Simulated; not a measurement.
# CH₅ClSi₂: one molecule under many settings, part 2 of 2

Gaussian basis; the settings change from run to run.

**8. B3LYP5/def2-TZVPP**

Set apart from the defaults: charge -1, multiplicity 2, high accuracy.

Input file in.yaml:

```yaml
crystal:
  periodic: [false, false, false]
  atoms:
    - {symbol: Cl, position_ang: [-0.900409, -0.605453, -2.270970]}
    - {symbol: C, position_ang: [-0.543774, 0.328257, -0.798698]}
    - {symbol: Si, position_ang: [1.306738, 0.924565, -0.631386]}
    - {symbol: Si, position_ang: [-0.129729, -0.691260, 0.680110]}
    - {symbol: H, position_ang: [-1.287075, 1.107669, -0.661896]}
    - {symbol: H, position_ang: [0.919136, 1.722457, 0.616332]}
    - {symbol: H, position_ang: [1.456327, -0.436550, 0.533297]}
    - {symbol: H, position_ang: [-0.168117, -2.157662, 0.498807]}
    - {symbol: H, position_ang: [-0.564698, -0.238423, 2.017307]}
basis:
  gaussian: {orbitals: def2-TZVPP}
total_charge: -1
magnetization: {spin_polarized: true, initial_magnetization: 1}
hamiltonian: {xc: {name: B3LYP5}}
accuracy: high
output: {forces: true}
```

Run with:

```bash
dft run in.yaml --threads 2 --pin off --events-out ev --progress --plain --max-ram 4352MiB
```

Standard output (excerpt; [...] marks lines left out):

```text
Functional definition: B3LYP5
  name "B3LYP5"
  cite "Stephens, Devlin, Chabalowski & Frisch, J. Phys. Chem. 98, 11623 (1994) doi:10.1021/j100096a001"
  cite "Becke, Phys. Rev. A 38, 3098 (1988) doi:10.1103/PhysRevA.38.3098"
  cite "Lee, Yang & Parr, Phys. Rev. B 37, 785 (1988) doi:10.1103/PhysRevB.37.785"
  cite "Vosko, Wilk & Nusair, Can. J. Phys. 58, 1200 (1980) doi:10.1139/p80-159"
[...]
3929 factors; integrals over basis functions are off by at most 4.0e-9 eV
[...]
mean field -29391.38711629 eV, -1080.1135543259 hartree, gradient 4.1e-8 eV, S^2 0.756443; 3 other end points of the search recorded, 0 dependent functions left out
[...]
reference -29391.38715707 eV, -1080.1135558245 hartree; 29, 28 occupied and 198, 199 virtual orbitals, 3929 factors
Total energy: -29391.38715707 eV, -1080.1135558245 hartree
Atom 0 at    -0.900409    -0.605453    -2.270970 Å, force    -0.279875    -0.328801    -0.668416 eV/Å
Atom 1 at    -0.543774     0.328257    -0.798698 Å, force     0.072801    -0.050549     0.880861 eV/Å
Atom 2 at     1.306738     0.924565    -0.631386 Å, force     1.226135     1.830582    -1.473957 eV/Å
Atom 3 at    -0.129729    -0.691260     0.680110 Å, force     0.481828    -0.813925     1.000219 eV/Å
Atom 4 at    -1.287075     1.107669    -0.661896 Å, force     0.015748    -0.042291    -0.133698 eV/Å
Atom 5 at     0.919136     1.722457     0.616332 Å, force     0.041472    -0.054204     0.161676 eV/Å
Atom 6 at     1.456327    -0.436550     0.533297 Å, force    -0.385169    -0.132793     0.132256 eV/Å
Atom 7 at    -0.168117    -2.157662     0.498807 Å, force    -0.616906    -0.373854    -0.030144 eV/Å
Atom 8 at    -0.564698    -0.238423     2.017307 Å, force    -0.556034    -0.034166     0.131205 eV/Å
Dipole moment:    -0.681763    -0.400463     0.009429 e Å
```

Run time: 70 s. Hardware: 2 threads of Arm Neoverse V1, shared host; peak memory 1.8 GiB.

Largest force 2.651 eV/Å, ⟨S²⟩ 0.756.

**9. r2SCAN50/x2c-TZVPPall**

This run has coordinates scaled by 1.25, D3(BJ) dispersion.

Input file in.yaml:

```yaml
crystal:
  periodic: [false, false, false]
  atoms:
    - {symbol: Cl, position_ang: [-1.125512, -0.756817, -2.838712]}
    - {symbol: C, position_ang: [-0.679717, 0.410321, -0.998372]}
    - {symbol: Si, position_ang: [1.633422, 1.155706, -0.789233]}
    - {symbol: Si, position_ang: [-0.162161, -0.864075, 0.850138]}
    - {symbol: H, position_ang: [-1.608844, 1.384586, -0.827370]}
    - {symbol: H, position_ang: [1.148920, 2.153071, 0.770415]}
    - {symbol: H, position_ang: [1.820409, -0.545687, 0.666621]}
    - {symbol: H, position_ang: [-0.210146, -2.697077, 0.623508]}
    - {symbol: H, position_ang: [-0.705873, -0.298029, 2.521633]}
basis:
  gaussian: {orbitals: x2c-TZVPPall}
hamiltonian: {xc: {name: r2SCAN50}, dispersion: d3bj}
output: {forces: true}
```

Same command.

Standard output (excerpt; [...] marks lines left out):

```text
Warning: the engine holds no damping parameters fitted to this dispersion correction and functional, so the run takes those fitted to r2scan50 beside the three-body term, which d3bj leaves out (hamiltonian.dispersion, under Limitations)
Functional definition: r2SCAN50
  name "r2SCAN50"
  cite "Bursch, Neugebauer, Ehlert & Grimme, J. Chem. Phys. 156, 134105 (2022) doi:10.1063/5.0086040"
  cite "Furness, Kaplan, Ning, Perdew & Sun, J. Phys. Chem. Lett. 11, 8208 (2020) doi:10.1021/acs.jpclett.0c02405"
  cite "Furness, Kaplan, Ning, Perdew & Sun, J. Phys. Chem. Lett. 11, 9248 (2020) doi:10.1021/acs.jpclett.0c03077"
  parent r2scan
[...]
1490 factors; their error is unknown
[...]
mean field -29455.82381900 eV, -1082.4815594739 hartree, gradient 7.3e-5 eV, S^2 0.000000; 0 other end points of the search recorded, 0 dependent functions left out
[...]
reference -29455.82382691 eV, -1082.4815597644 hartree; 28, 28 occupied and 199, 199 virtual orbitals, 1490 factors
Total energy: -29455.94991030 eV, -1082.4861932434 hartree
Relativity: scalar
Atom 0 at    -1.125512    -0.756817    -2.838712 Å, force     0.720364     1.928974     3.305577 eV/Å
Atom 1 at    -0.679717     0.410321    -0.998372 Å, force    -0.033684     1.018130     1.303339 eV/Å
Atom 2 at     1.633422     1.155706    -0.789233 Å, force    -3.171165    -0.280935     2.396932 eV/Å
Atom 3 at    -0.162161    -0.864075     0.850138 Å, force     0.329556     0.018229    -1.080093 eV/Å
Atom 4 at    -1.608844     1.384586    -0.827370 Å, force     2.988871    -3.806682    -0.778647 eV/Å
Atom 5 at     1.148920     2.153071     0.770415 Å, force     0.478993    -1.491628    -2.301912 eV/Å
Atom 6 at     1.820409    -0.545687     0.666621 Å, force    -2.488542     0.202371    -0.212288 eV/Å
Atom 7 at    -0.210146    -2.697077     0.623508 Å, force     0.094834     3.407629     0.462522 eV/Å
Atom 8 at    -0.705873    -0.298029     2.521633 Å, force     1.080772    -0.996087    -3.095431 eV/Å
Dipole moment:     0.211550     0.150396     0.640947 e Å
```

Wall time 11 s (2 threads of Arm Neoverse V1, shared host); peak memory 0.67 GiB.

Largest force 4.902 eV/Å, dipole 3.32 D.

**10. B2GP-PLYP/aug-cc-pVDZ**

This run has density fitting with cc-pVTZ-jkfit.

Input file in.yaml:

```yaml
crystal:
  periodic: [false, false, false]
  atoms:
    - {symbol: Cl, position_ang: [-0.900409, -0.605453, -2.270970]}
    - {symbol: C, position_ang: [-0.543774, 0.328257, -0.798698]}
    - {symbol: Si, position_ang: [1.306738, 0.924565, -0.631386]}
    - {symbol: Si, position_ang: [-0.129729, -0.691260, 0.680110]}
    - {symbol: H, position_ang: [-1.287075, 1.107669, -0.661896]}
    - {symbol: H, position_ang: [0.919136, 1.722457, 0.616332]}
    - {symbol: H, position_ang: [1.456327, -0.436550, 0.533297]}
    - {symbol: H, position_ang: [-0.168117, -2.157662, 0.498807]}
    - {symbol: H, position_ang: [-0.564698, -0.238423, 2.017307]}
basis:
  gaussian: {orbitals: aug-cc-pVDZ, fitting: {mean_field: cc-pVTZ-jkfit}}
hamiltonian: {xc: {name: B2GP-PLYP}}
output: {forces: true}
```

Same command.

Standard output (excerpt; [...] marks lines left out):

```text
Functional definition: B2GP-PLYP
  name "B2GP-PLYP"
  cite "Karton, Tarnopolsky, Lamère, Schatz & Martin, J. Phys. Chem. A 112, 12868 (2008) doi:10.1021/jp801805p"
  cite "Becke, Phys. Rev. A 38, 3098 (1988) doi:10.1103/PhysRevA.38.3098"
  cite "Lee, Yang & Parr, Phys. Rev. B 37, 785 (1988) doi:10.1103/PhysRevB.37.785"
[...]
592 factors; integrals over basis functions are off by at most 2.4e-1 eV
[...]
mean field -29372.84149992 eV, -1079.4320154950 hartree, gradient 4.6e-6 eV, S^2 0.000000; 0 other end points of the search recorded, 0 dependent functions left out
16 core orbitals not correlated: weight in the atoms' cores, before any rotation towards them, 1.000 or more for the frozen orbitals, at most 0.000 for the correlated occupied ones
reference -29372.84165752 eV, -1079.4320212868 hartree; 12, 12 occupied and 121, 121 virtual orbitals, 592 factors
second order -16.10776576 eV of doubles, -0.00000000 eV of singles
[...]
Total energy: -29378.64045320 eV, -1079.6451230973 hartree
Atom 0 at    -0.900409    -0.605453    -2.270970 Å, force    -0.135466    -0.296352    -0.503231 eV/Å
Atom 1 at    -0.543774     0.328257    -0.798698 Å, force    -0.094483     0.270970     0.128098 eV/Å
Atom 2 at     1.306738     0.924565    -0.631386 Å, force     0.482576     0.321733    -0.152357 eV/Å
Atom 3 at    -0.129729    -0.691260     0.680110 Å, force    -0.049725    -0.500435     0.477929 eV/Å
Atom 4 at    -1.287075     1.107669    -0.661896 Å, force    -0.150549     0.141512     0.019308 eV/Å
Atom 5 at     0.919136     1.722457     0.616332 Å, force     0.025423     0.087096    -0.001038 eV/Å
Atom 6 at     1.456327    -0.436550     0.533297 Å, force    -0.061273    -0.012743     0.023508 eV/Å
Atom 7 at    -0.168117    -2.157662     0.498807 Å, force    -0.017742    -0.044203    -0.013908 eV/Å
Atom 8 at    -0.564698    -0.238423     2.017307 Å, force     0.001239     0.032422     0.021691 eV/Å
Dipole moment:    -0.138149    -0.002191     0.477415 e Å
```

Run time: 12 s. Hardware: 2 threads of Arm Neoverse V1, shared host; peak memory 0.3 GiB.

Largest force 0.694 eV/Å, dipole 2.39 D.

**11. The runs in one table**

| level | charge | multiplicity | geometry | functions | energy (eV) | time |
| --- | --- | --- | --- | --- | --- | --- |
| B97M-V/pcseg-2 | 0 | 3 | relaxed | 202 | -29385.590 | 15 s |
| B3LYP5/def2-TZVPP | 0 | 1 | relaxed, point charge | 227 | -29391.970 | 7 s |
| B3LYP/pcseg-2 | 0 | 1 | relaxed | 202 | -29398.082 | 3.9 s |
| PBE/def2-TZVPD | 0 | 1 | relaxed | 214 | -29381.154 | 4 s |
| PBE0-DH/def2-mTZVP | 0 | 1 | relaxed | 100 | -29380.701 | 20 s |
| BLYP/cc-pVDZ | 1 | 2 | shaken | 93 | -29385.034 | 4 s |
| B3LYP5/def2-TZVPP | -1 | 2 | relaxed | 227 | -29391.387 | 70 s |
| r2SCAN50/x2c-TZVPPall | 0 | 1 | scaled | 227 | -29455.950 | 11 s |
| B2GP-PLYP/aug-cc-pVDZ | 0 | 1 | relaxed | 149 | -29378.640 | 12 s |

**12. Results**

This closing draws on all 2 parts.

```
                                         quantity                    value
                                             runs                        9
                                         quickest     B3LYP/pcseg-2, 3.9 s
                                          slowest  B3LYP5/def2-TZVPP, 70 s
spread of total energies, same state and geometry                  19.4 eV
                  dipole, same state and geometry           2.39 to 2.57 D
```

What this shows: Run time spans a factor of 18, from B3LYP/pcseg-2 to B3LYP5/def2-TZVPP. The jobs differ in tasks and options as well as level. At the PBE0-D4/def2-TZVP geometry and in the same state, runs without warnings or point charges leave forces up to 0.69 eV/Å (B2GP-PLYP/aug-cc-pVDZ), against 4.9 eV/Å where the atoms were moved.
